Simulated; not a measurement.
**Pt: energy over volume and magnetic moment**

A grid of calculations on Pt (P6_3/mmc, No. 194; 2 atoms in the cell), to see where the energy is lowest and how it rises around there.

This is Pt in the hcp structure; at room conditions it is fcc.

Computed with an electronic-structure code (DFT LDA, scalar-relativistic, plane waves, PAW, unless a step's input says otherwise).

59 further runs of the same task are left out: 59 set aside as unsound or not needed. Runs told in other sessions of the task aren't counted.

## 1. Starting point

The structure is hexagonal, space group P6_3/mmc (No. 194). Conventional cell: a = 2.708 Å, b = 2.708 Å, c = 4.677 Å, α = 90.00°, β = 90.00°, γ = 120.00°. Pt (site symmetry -6m2) has 12 Pt at 2.71 to 2.81 Å in its first shell of neighbours.

Structure file:

```cif
data_structure
_symmetry_space_group_name_H-M 'P6_3/mmc'
_symmetry_Int_Tables_number 194
_cell_length_a 2.7083
_cell_length_b 2.7083
_cell_length_c 4.6765
_cell_angle_alpha 90.000
_cell_angle_beta 90.000
_cell_angle_gamma 120.000
_cell_volume 29.71
loop_
_atom_site_label
_atom_site_type_symbol
_atom_site_symmetry_multiplicity
_atom_site_Wyckoff_symbol
_atom_site_fract_x
_atom_site_fract_y
_atom_site_fract_z
_atom_site_occupancy
Pt1 Pt 2 c 0.66667 0.33333 0.75000 1
```

It goes back to an entry of the Materials Project, which need not be the stable form.

It is the result of an earlier relaxation at this level (volume 14.85 Å³/atom; gap on the mesh: none (metal)).

## 2. The zero of the map

Contents of input.yaml:

```yaml
crystal:
  lattice:
    - [2.7082945876, 0.0, 0.0]
    - [-1.3541472938, 2.3454519138, 0.0]
    - [0.0, 0.0, 4.6765103647]
  atoms:
    - { symbol: Pt, position: [0.6666666667, 0.3333333333, 0.75] }
    - { symbol: Pt, position: [0.3333333333, 0.6666666667, 0.25] }
basis:
  ecutwfc: 420
kpoints:
  mp_grid: { grid: [21, 21, 10] }
hamiltonian:
  xc: lda
  pseudopotentials: { kind: paw, paw: { folder: soft_1 } }
scf:
  occupations: { method: gaussian, width: 0.15 }
output:
  forces: true
  stress: true
  eigenvalues: true
```

Command:

```
> dft run input.yaml --threads 2 --pin off --max-ram 4096MiB --backend cpu --events-out ev --progress --plain --runs-dir out
```

Log, shortened:

```text
[...]
SCF converged after 7 iterations
Free energy (F): -24492.442047 eV
[...]
E sigma→0 (E₀):  -24492.421520 eV
Entropy (-TS):   -0.041056 eV (-20.528 meV/atom)
Fermi energy:    23.482250 eV
[...]
--- Forces (eV/Å), atoms counted from 1 ---
  atom   1  Pt    -0.00000000    -0.00000000     0.00000000
  atom   2  Pt    -0.00000000     0.00000000     0.00000000
[...]
--- Stress (GPa, compression-positive) ---
        0.379923      -0.000000       0.000000
       -0.000000       0.379923       0.000000
        0.000000       0.000000      -0.381229
  P = ⅓ Tr σ = 0.1262 GPa (1.262 kbar)
--- Band table (eV; the first three rows and the last of 288) ---
  k-point 0: bands = ["-75.2476", "-75.2209", "-29.4091", "-29.1241", "-29.1241", "-29.0724", "-29.0724", "-28.9838", "13.0310", "15.7664", "19.1362", "19.6890", "19.6890", "20.1059", "20.1059", "21.4490", "21.4490", "22.4910", "23.2452", "23.2452", "28.5668", "38.4728"]
[...]
```

Wall time 1.9 s (2 threads of Intel Xeon 6975P-C (Granite Rapids), shared host); peak memory 0.47 GiB.

## 3. Changing settings: hubbard.sites [{species: Pt, l: d, u_eff: 1.0}], hubbard.double_counting fll, occupations.method tetrahedron_uncorrected, width left out

Changes to input.yaml since step 2:

```diff
@@ -15,7 +15,8 @@
   pseudopotentials: { kind: paw, paw: { folder: soft_1 } }
+  hubbard: { sites: [{ species: Pt, l: d, u_eff: 1.0 }], double_counting: fll }
 scf:
-  occupations: { method: gaussian, width: 0.15 }
+  occupations: { method: tetrahedron_uncorrected }
 output:
   forces: true
+  eigenvalues: true
   stress: true
-  eigenvalues: true
```

Command:

```
> dft run input.yaml --threads 2 --pin off --max-ram 4096MiB --backend cpu --events-out ev --progress --plain --runs-dir out
```

Log, shortened:

```text
Warning: <dir> the record states the generating functional pbe (its physics header spells it `PBE`), which answers neither for hamiltonian.xc's functional nor for the lda family's — results may be inconsistent (PPs are generated against a specific XC)
Warning: RAYON_NUM_THREADS=2 ignored (pool sized by the plan → 2); use --threads N
Pt: projections on atomic orbitals take those of the free atom [Kr 4d10 4f14] 5s2 5p6 5d9 6s1, of charge +0.00 (hamiltonian.pseudopotentials.projection_atoms); the dataset's partial waves leave at most 9.1e-5 of an orbital's norm unspanned inside its sphere
[...]
Pseudopotentials: kind: paw
Pseudopotential: Pt, paw, valence charge 18, recommended cutoff 420 eV (normal), <dir>
Functional definition: SPW92
[...]
Crystal: 2 atoms, lattice volume = 29.706 Å³
Basis set: ecut = 420 eV, 597 PW (Γ)
Bands: 22, of which v1, the nominal top of the filled ones, is band 18 counted from 1 (17 counted from 0)
Symmetry: 24 space group operations
Space group: P63/mmc (ITA 194), of the structure as read, at distance tolerance 3.1e-5 Å
k-points: 288 of 4410
[...]
SCF iter   1: F=—  HF=-24492.152776 eV  |F-HF|=—  |Δ(HF+E_count)|=         —  Δρ=8.76e-2  dr2=2.08e0  ethr=3.10e-3  ⟨swp⟩=4.7  Hψ=24505  notcnv=0
[...]
SCF iter   7: F=-24491.439201 eV  HF=-24491.439201 eV  |F-HF|=3.82e-9  |Δ(HF+E_count)|=   1.76e-8  Δρ=6.56e-6  dr2=1.03e-8  ethr=2.78e-10  ⟨swp⟩=4.2  Hψ=20556  notcnv=0
[...]
SCF converged after 7 iterations
Free energy (F): -24491.439201 eV
[...]
E sigma→0 (E₀):  -24491.439201 eV
Entropy (-TS):   -0.000585 eV (-0.292 meV/atom)
Fermi energy:    23.173366 eV
[...]
--- Forces (eV/Å), atoms counted from 1 ---
  atom   1  Pt     0.00000000    -0.00000000     0.00000000
  atom   2  Pt     0.00000000     0.00000000     0.00000000
[...]
--- Stress (GPa, compression-positive) ---
        0.312138      -0.000000       0.000000
       -0.000000       0.312138       0.000000
        0.000000       0.000000       0.419513
  P = ⅓ Tr σ = 0.3479 GPa (3.479 kbar)
--- Band table (eV; the first three rows and the last of 288) ---
[... band rows left out ...]
[...]
Occupation matrices written to <dir>
```

It took 4.1 s on 2 threads of Intel Xeon 6975P-C (Granite Rapids), shared host; peak memory 0.54 GiB.

| run | ending | energy change | pressure (GPa) | gap (eV) | force (eV/Å) | cycles | time |
| --- | --- | --- | --- | --- | --- | --- | --- |
| step 2 | converged | 0 | 0.1 | 0.00 | 0.00 | 7 | 1.9 s |
| variant | converged | +491.2 meV/atom (σ→0) (Hubbard term changed: no physical gain or loss) | 0.3 | 0.00 | 0.00 | 7 | 4.1 s |

Changing the Hubbard U, double counting of the Hubbard term and smearing moves the energy by +491.2 meV/atom (σ→0 values). The U term adds an energy of its own, so the shift says nothing about which run is better. Cost: 4.1 s against 1.9 s.

## 4. Setting up the map

The energy is mapped over volume and a fixed ferromagnetic moment.

- volume per atom: 9 values from 12.18 to 17.53 Å³
- total spin moment of the cell, held fixed: 11 values from 0.0 to 1.0 μB

Nothing else is relaxed (shape and fractional coordinates fixed). Points are written as (first, second).

Below, 8 of the grid's runs; all are launched alike.

## 5. The run at (12.18 Å³, 0.2 μB)

Contents of input.yaml:

```yaml
crystal:
  lattice:
    - [2.5349048657, 0.0, 0.0]
    - [-1.2674524328, 2.1952920098, 0.0]
    - [0.0, 0.0, 4.3771120513]
  atoms:
    - { symbol: Pt, position: [0.6666666667, 0.3333333333, 0.75], spin: 0.1 }
    - { symbol: Pt, position: [0.3333333333, 0.6666666667, 0.25], spin: 0.1 }
basis:
  ecutwfc: 420
kpoints:
  mp_grid: { grid: [21, 21, 10] }
hamiltonian:
  xc: lda
  pseudopotentials: { kind: paw, paw: { folder: soft_1 } }
scf:
  occupations: { method: gaussian, width: 0.15 }
  lower_state_search: "off"
output:
  forces: true
  stress: true
  eigenvalues: true
  populations: true
magnetization:
  spin_polarized: true
  initial_magnetization: 0.2
  spin_locking: { lock_magnetization: hard }
```

Command:

```
> dft run input.yaml --threads 2 --pin off --max-ram 4096MiB --backend cpu --events-out ev --progress --plain --runs-dir out
```

Log, shortened:

```text
Warning: <dir> the record states the generating functional pbe (its physics header spells it `PBE`), which answers neither for hamiltonian.xc's functional nor for the lda family's — results may be inconsistent (PPs are generated against a specific XC)
Warning: output.stress: scf.convergence.dr2_threshold = 1e-7 eV (the SCF's general default) is looser than the 2e-10 eV advised for a printed stress (1e-10 eV for each atom of the cell: 2). What an SCF threshold leaves in a stress goes as its square root, and in the free energy as the [...]
Warning: RAYON_NUM_THREADS=2 ignored (pool sized by the plan → 2); use --threads N
[...]
Pseudopotentials: kind: paw
Pseudopotential: Pt, paw, valence charge 18, recommended cutoff 420 eV (normal), <dir>
Functional definition: SPW92
[...]
Crystal: 2 atoms, lattice volume = 24.358 Å³
Basis set: ecut = 420 eV, 513 PW (Γ)
Bands: 23, of which v1, the nominal top of the filled ones, is band 18 counted from 1 (17 counted from 0)
Symmetry: 24 space group operations
Space group: P63/mmc (ITA 194), of the structure as read, at distance tolerance 2.9e-5 Å
[...]
Magnetization: 0.2000 μB (18.1000 up, 17.9000 down)
Absolute magnetization: 0.2002 μB (∫|ρ↑−ρ↓|, with the PAW one-centre terms)
Spin contamination: 0.0000 ħ² per cell (⟨S²⟩ above its minimum at these occupations)
Per-site moments (μB) at R_I (Å): [(0.09491960432635957, 1.0456482570838694), (0.09491960432635971, 1.0456482570838694)]
Free energy (F): -24491.059178 eV
[...]
E sigma→0 (E₀):  -24491.044586 eV
Entropy (-TS):   -0.029184 eV (-14.592 meV/atom)
Fermi energy:    30.406783 (↑ 30.450584, ↓ 30.362983) eV
[...]
--- Forces (eV/Å), atoms counted from 1 ---
  atom   1  Pt    -0.00000000    -0.00000000     0.00000000
  atom   2  Pt     0.00000000     0.00000000     0.00000000
[...]
--- Stress (GPa, compression-positive) ---
      105.369905      -0.000000       0.000000
        0.000000     105.369905       0.000000
        0.000000       0.000000      92.501492
  P = ⅓ Tr σ = 101.0804 GPa (1010.804 kbar)
--- Band table (eV; the first three rows and the last of 576) ---
[... band rows left out ...]
[...]
--- Löwdin populations: 2 sites ---
  site symbol       q [e]    m [muB]
     0     Pt     17.8371     0.0999
     1     Pt     17.8371     0.0999
  spilling = 0.009048 (of n_electrons = 36.000000)
```

Wall time 4.3 s (2 threads of Intel Xeon 6975P-C (Granite Rapids), shared host); peak memory 0.53 GiB.

## 6. Point (13.52 Å³, 0.4 μB)

Contents of input.yaml:

```yaml
crystal:
  lattice:
    - [2.6244633715, 0.0, 0.0]
    - [-1.3122316858, 2.272851951, 0.0]
    - [0.0, 0.0, 4.5317559673]
  atoms:
    - { symbol: Pt, position: [0.6666666667, 0.3333333333, 0.75], spin: 0.2 }
    - { symbol: Pt, position: [0.3333333333, 0.6666666667, 0.25], spin: 0.2 }
basis:
  ecutwfc: 420
kpoints:
  mp_grid: { grid: [21, 21, 10] }
hamiltonian:
  xc: lda
  pseudopotentials: { kind: paw, paw: { folder: soft_1 } }
scf:
  occupations: { method: gaussian, width: 0.15 }
  lower_state_search: "off"
output:
  forces: true
  stress: true
  eigenvalues: true
  populations: true
magnetization:
  spin_polarized: true
  initial_magnetization: 0.4
  spin_locking: { lock_magnetization: hard }
```

Command:

```
> dft run input.yaml --threads 2 --pin off --max-ram 4096MiB --backend cpu --events-out ev --progress --plain --runs-dir out
```

Log, shortened:

```text
[...]
SCF converged after 7 iterations
Stability checked in part: among states of this total moment the steps that led to this state did not find it unstable. No probe was made; neither looks for a lower state of another moment (fixed_total_moment; see scf.lower_state_search)
Magnetization: 0.4000 μB (18.2000 up, 17.8000 down)
Absolute magnetization: 0.4008 μB (∫|ρ↑−ρ↓|, with the PAW one-centre terms)
Spin contamination: 0.0001 ħ² per cell (⟨S²⟩ above its minimum at these occupations)
Per-site moments (μB) at R_I (Å): [(0.19227932979561724, 1.0825911407388065), (0.1922793297956172, 1.0825911407388065)]
Free energy (F): -24492.149816 eV
[...]
E sigma→0 (E₀):  -24492.133334 eV
Entropy (-TS):   -0.032964 eV (-16.482 meV/atom)
Fermi energy:    26.610219 (↑ 26.678009, ↓ 26.542430) eV
[...]
--- Forces (eV/Å), atoms counted from 1 ---
  atom   1  Pt     0.00000000    -0.00000000     0.00000000
  atom   2  Pt    -0.00000000     0.00000000    -0.00000000
[...]
--- Stress (GPa, compression-positive) ---
       39.032511       0.000000       0.000000
        0.000000      39.032511      -0.000000
        0.000000      -0.000000      32.906192
  P = ⅓ Tr σ = 36.9904 GPa (369.904 kbar)
--- Band table (eV; the first three rows and the last of 576) ---
  k-point 0 ↑: bands = ["-72.5455", "-72.5026", "-26.8480", "-26.3757", "-26.3757", "-26.3035", "-26.3035", "-26.2409", "15.0258", "17.7989", "21.4828", "22.1343", "22.1343", "22.6251", "22.6251", "24.1562", "24.1562", "25.1639", "26.2523", "26.2523", "32.3363", "41.3181", "42.1862"]
[...]
--- Löwdin populations: 2 sites ---
  site symbol       q [e]    m [muB]
     0     Pt     17.8416     0.2006
     1     Pt     17.8416     0.2006
  spilling = 0.008801 (of n_electrons = 36.000000)
```

Run time: 4.9 s. Hardware: 2 threads of Intel Xeon 6975P-C (Granite Rapids), shared host; peak memory 0.56 GiB.

## 7. Grid point (12.18 Å³, 0.0 μB)

Contents of input.yaml:

```yaml
crystal:
  lattice:
    - [2.5349048657, 0.0, 0.0]
    - [-1.2674524328, 2.1952920098, 0.0]
    - [0.0, 0.0, 4.3771120513]
  atoms:
    - { symbol: Pt, position: [0.6666666667, 0.3333333333, 0.75] }
    - { symbol: Pt, position: [0.3333333333, 0.6666666667, 0.25] }
basis:
  ecutwfc: 420
kpoints:
  mp_grid: { grid: [21, 21, 10] }
hamiltonian:
  xc: lda
  pseudopotentials: { kind: paw, paw: { folder: soft_1 } }
scf:
  occupations: { method: gaussian, width: 0.15 }
  lower_state_search: "off"
output:
  forces: true
  stress: true
  eigenvalues: true
```

Command:

```
> dft run input.yaml --threads 2 --pin off --max-ram 4096MiB --backend cpu --events-out ev --progress --plain --runs-dir out
```

Log, shortened:

```text
[...]
SCF converged after 6 iterations
Free energy (F): -24491.063507 eV
[...]
E sigma→0 (E₀):  -24491.048527 eV
Entropy (-TS):   -0.029961 eV (-14.980 meV/atom)
Fermi energy:    30.402678 eV
[...]
--- Forces (eV/Å), atoms counted from 1 ---
  atom   1  Pt     0.00000000    -0.00000000     0.00000000
  atom   2  Pt    -0.00000000     0.00000000     0.00000000
[...]
--- Stress (GPa, compression-positive) ---
      105.200238      -0.000000       0.000000
        0.000000     105.200238       0.000000
        0.000000       0.000000      92.599043
  P = ⅓ Tr σ = 100.9998 GPa (1009.998 kbar)
--- Band table (eV; the first three rows and the last of 288) ---
  k-point 0: bands = ["-69.1513", "-69.0800", "-23.6302", "-22.8935", "-22.8935", "-22.7902", "-22.7902", "-22.7391", "17.5501", "20.3514", "24.4416", "25.1934", "25.1934", "25.7819", "25.7819", "27.5727", "27.5727", "28.5314", "30.0593", "30.0593", "37.0865", "44.7221"]
[...]
```

Wall time 2.1 s (2 threads of Intel Xeon 6975P-C (Granite Rapids), shared host); peak memory 0.45 GiB.

## 8. The run at (14.85 Å³, 0.0 μB)

Changes to input.yaml since step 7:

```diff
@@ -2,5 +2,5 @@
   lattice:
-    - [2.5349048657, 0.0, 0.0]
-    - [-1.2674524328, 2.1952920098, 0.0]
-    - [0.0, 0.0, 4.3771120513]
+    - [2.7082945876, 0.0, 0.0]
+    - [-1.3541472938, 2.3454519138, 0.0]
+    - [0.0, 0.0, 4.6765103647]
   atoms:
```

Command:

```
> dft run input.yaml --threads 2 --pin off --max-ram 4096MiB --backend cpu --events-out ev --progress --plain --runs-dir out
```

Log, shortened:

```text
[...]
SCF converged after 7 iterations
Free energy (F): -24492.442047 eV
[...]
E sigma→0 (E₀):  -24492.421520 eV
Entropy (-TS):   -0.041056 eV (-20.528 meV/atom)
Fermi energy:    23.482250 eV
[...]
--- Forces (eV/Å), atoms counted from 1 ---
  atom   1  Pt    -0.00000000    -0.00000000     0.00000000
  atom   2  Pt    -0.00000000     0.00000000     0.00000000
[...]
--- Stress (GPa, compression-positive) ---
        0.379923      -0.000000       0.000000
       -0.000000       0.379923       0.000000
        0.000000       0.000000      -0.381229
  P = ⅓ Tr σ = 0.1262 GPa (1.262 kbar)
--- Band table (eV; the first three rows and the last of 288) ---
  k-point 0: bands = ["-75.2476", "-75.2209", "-29.4091", "-29.1241", "-29.1241", "-29.0724", "-29.0724", "-28.9838", "13.0310", "15.7664", "19.1362", "19.6890", "19.6890", "20.1059", "20.1059", "21.4490", "21.4490", "22.4910", "23.2452", "23.2452", "28.5668", "38.4728"]
[...]
```

Run time: 1.9 s. Hardware: 2 threads of Intel Xeon 6975P-C (Granite Rapids), shared host; peak memory 0.47 GiB.

## 9. Point (12.18 Å³, 0.7 μB)

Contents of input.yaml:

```yaml
crystal:
  lattice:
    - [2.5349048657, 0.0, 0.0]
    - [-1.2674524328, 2.1952920098, 0.0]
    - [0.0, 0.0, 4.3771120513]
  atoms:
    - { symbol: Pt, position: [0.6666666667, 0.3333333333, 0.75], spin: 0.35 }
    - { symbol: Pt, position: [0.3333333333, 0.6666666667, 0.25], spin: 0.35 }
basis:
  ecutwfc: 420
kpoints:
  mp_grid: { grid: [21, 21, 10] }
hamiltonian:
  xc: lda
  pseudopotentials: { kind: paw, paw: { folder: soft_1 } }
scf:
  occupations: { method: gaussian, width: 0.15 }
  lower_state_search: "off"
output:
  forces: true
  stress: true
  eigenvalues: true
  populations: true
magnetization:
  spin_polarized: true
  initial_magnetization: 0.7
  spin_locking: { lock_magnetization: hard }
```

Command:

```
> dft run input.yaml --threads 2 --pin off --max-ram 4096MiB --backend cpu --events-out ev --progress --plain --runs-dir out
```

Log, shortened:

```text
Warning: <dir> the record states the generating functional pbe (its physics header spells it `PBE`), which answers neither for hamiltonian.xc's functional nor for the lda family's — results may be inconsistent (PPs are generated against a specific XC)
Warning: output.stress: scf.convergence.dr2_threshold = 1e-7 eV (the SCF's general default) is looser than the 2e-10 eV advised for a printed stress (1e-10 eV for each atom of the cell: 2). What an SCF threshold leaves in a stress goes as its square root, and in the free energy as the [...]
Warning: RAYON_NUM_THREADS=2 ignored (pool sized by the plan → 2); use --threads N
[...]
Pseudopotentials: kind: paw
Pseudopotential: Pt, paw, valence charge 18, recommended cutoff 420 eV (normal), <dir>
Functional definition: SPW92
[...]
Crystal: 2 atoms, lattice volume = 24.358 Å³
Basis set: ecut = 420 eV, 513 PW (Γ)
Bands: 23, of which v1, the nominal top of the filled ones, is band 18 counted from 1 (17 counted from 0)
Symmetry: 24 space group operations
Space group: P63/mmc (ITA 194), of the structure as read, at distance tolerance 2.9e-5 Å
[...]
Magnetization: 0.7000 μB (18.3500 up, 17.6500 down)
Absolute magnetization: 0.7005 μB (∫|ρ↑−ρ↓|, with the PAW one-centre terms)
Spin contamination: 0.0002 ħ² per cell (⟨S²⟩ above its minimum at these occupations)
Per-site moments (μB) at R_I (Å): [(0.3321892266447113, 1.0456482570838694), (0.33218922664471173, 1.0456482570838694)]
Free energy (F): -24491.005468 eV
[...]
E sigma→0 (E₀):  -24490.992548 eV
Entropy (-TS):   -0.025839 eV (-12.919 meV/atom)
Fermi energy:    30.438277 (↑ 30.614663, ↓ 30.261891) eV
[...]
--- Forces (eV/Å), atoms counted from 1 ---
  atom   1  Pt     0.00000000    -0.00000000     0.00000000
  atom   2  Pt    -0.00000000     0.00000000     0.00000000
[...]
--- Stress (GPa, compression-positive) ---
      107.549198       0.000000       0.000000
        0.000000     107.549198       0.000000
        0.000000       0.000000      91.126126
  P = ⅓ Tr σ = 102.0748 GPa (1020.748 kbar)
--- Band table (eV; the first three rows and the last of 576) ---
[... band rows left out ...]
[...]
--- Löwdin populations: 2 sites ---
  site symbol       q [e]    m [muB]
     0     Pt     17.8364     0.3498
     1     Pt     17.8364     0.3498
  spilling = 0.009091 (of n_electrons = 36.000000)
```

Wall time 4.5 s (2 threads of Intel Xeon 6975P-C (Granite Rapids), shared host); peak memory 0.54 GiB.

## 10. Point (15.52 Å³, 0.4 μB)

Contents of input.yaml:

```yaml
crystal:
  lattice:
    - [2.7483013709, 0.0, 0.0]
    - [-1.3741506854, 2.3800988044, 0.0]
    - [0.0, 0.0, 4.7455915265]
  atoms:
    - { symbol: Pt, position: [0.6666666667, 0.3333333333, 0.75], spin: 0.2 }
    - { symbol: Pt, position: [0.3333333333, 0.6666666667, 0.25], spin: 0.2 }
basis:
  ecutwfc: 420
kpoints:
  mp_grid: { grid: [21, 21, 10] }
hamiltonian:
  xc: lda
  pseudopotentials: { kind: paw, paw: { folder: soft_1 } }
scf:
  occupations: { method: gaussian, width: 0.15 }
  lower_state_search: "off"
output:
  forces: true
  stress: true
  eigenvalues: true
  populations: true
magnetization:
  spin_polarized: true
  initial_magnetization: 0.4
  spin_locking: { lock_magnetization: hard }
```

Command:

```
> dft run input.yaml --threads 2 --pin off --max-ram 4096MiB --backend cpu --events-out ev --progress --plain --runs-dir out
```

Log, shortened:

```text
[...]
SCF converged after 7 iterations
Stability checked in part: among states of this total moment the steps that led to this state did not find it unstable. No probe was made; neither looks for a lower state of another moment (fixed_total_moment; see scf.lower_state_search)
Magnetization: 0.4000 μB (18.2000 up, 17.8000 down)
Absolute magnetization: 0.4022 μB (∫|ρ↑−ρ↓|, with the PAW one-centre terms)
Spin contamination: 0.0002 ħ² per cell (⟨S²⟩ above its minimum at these occupations)
Per-site moments (μB) at R_I (Å): [(0.19516540206519598, 1.133674315483152), (0.1951654020651959, 1.133674315483152)]
Free energy (F): -24492.383395 eV
[...]
E sigma→0 (E₀):  -24492.362531 eV
Entropy (-TS):   -0.041729 eV (-20.864 meV/atom)
Fermi energy:    22.133210 (↑ 22.174659, ↓ 22.091760) eV
[...]
--- Forces (eV/Å), atoms counted from 1 ---
  atom   1  Pt     0.00000000    -0.00000000     0.00000000
  atom   2  Pt    -0.00000000     0.00000000    -0.00000000
[...]
--- Stress (GPa, compression-positive) ---
      -11.580921      -0.000000       0.000000
       -0.000000     -11.580921      -0.000000
        0.000000      -0.000000     -11.455635
  P = ⅓ Tr σ = -11.5392 GPa (-115.392 kbar)
--- Band table (eV; the first three rows and the last of 576) ---
  k-point 0 ↑: bands = ["-76.4987", "-76.4774", "-30.6315", "-30.3997", "-30.3997", "-30.3556", "-30.3556", "-30.2732", "12.1394", "14.8238", "18.0191", "18.5437", "18.5437", "18.9284", "18.9284", "20.1772", "20.1772", "21.3125", "21.8431", "21.8431", "26.8531", "37.1873", "37.8628"]
[...]
--- Löwdin populations: 2 sites ---
  site symbol       q [e]    m [muB]
     0     Pt     17.8517     0.2013
     1     Pt     17.8517     0.2013
  spilling = 0.008239 (of n_electrons = 36.000000)
```

It took 5.4 s on 2 threads of Intel Xeon 6975P-C (Granite Rapids), shared host; peak memory 0.58 GiB.

[end of part 1 of 2]
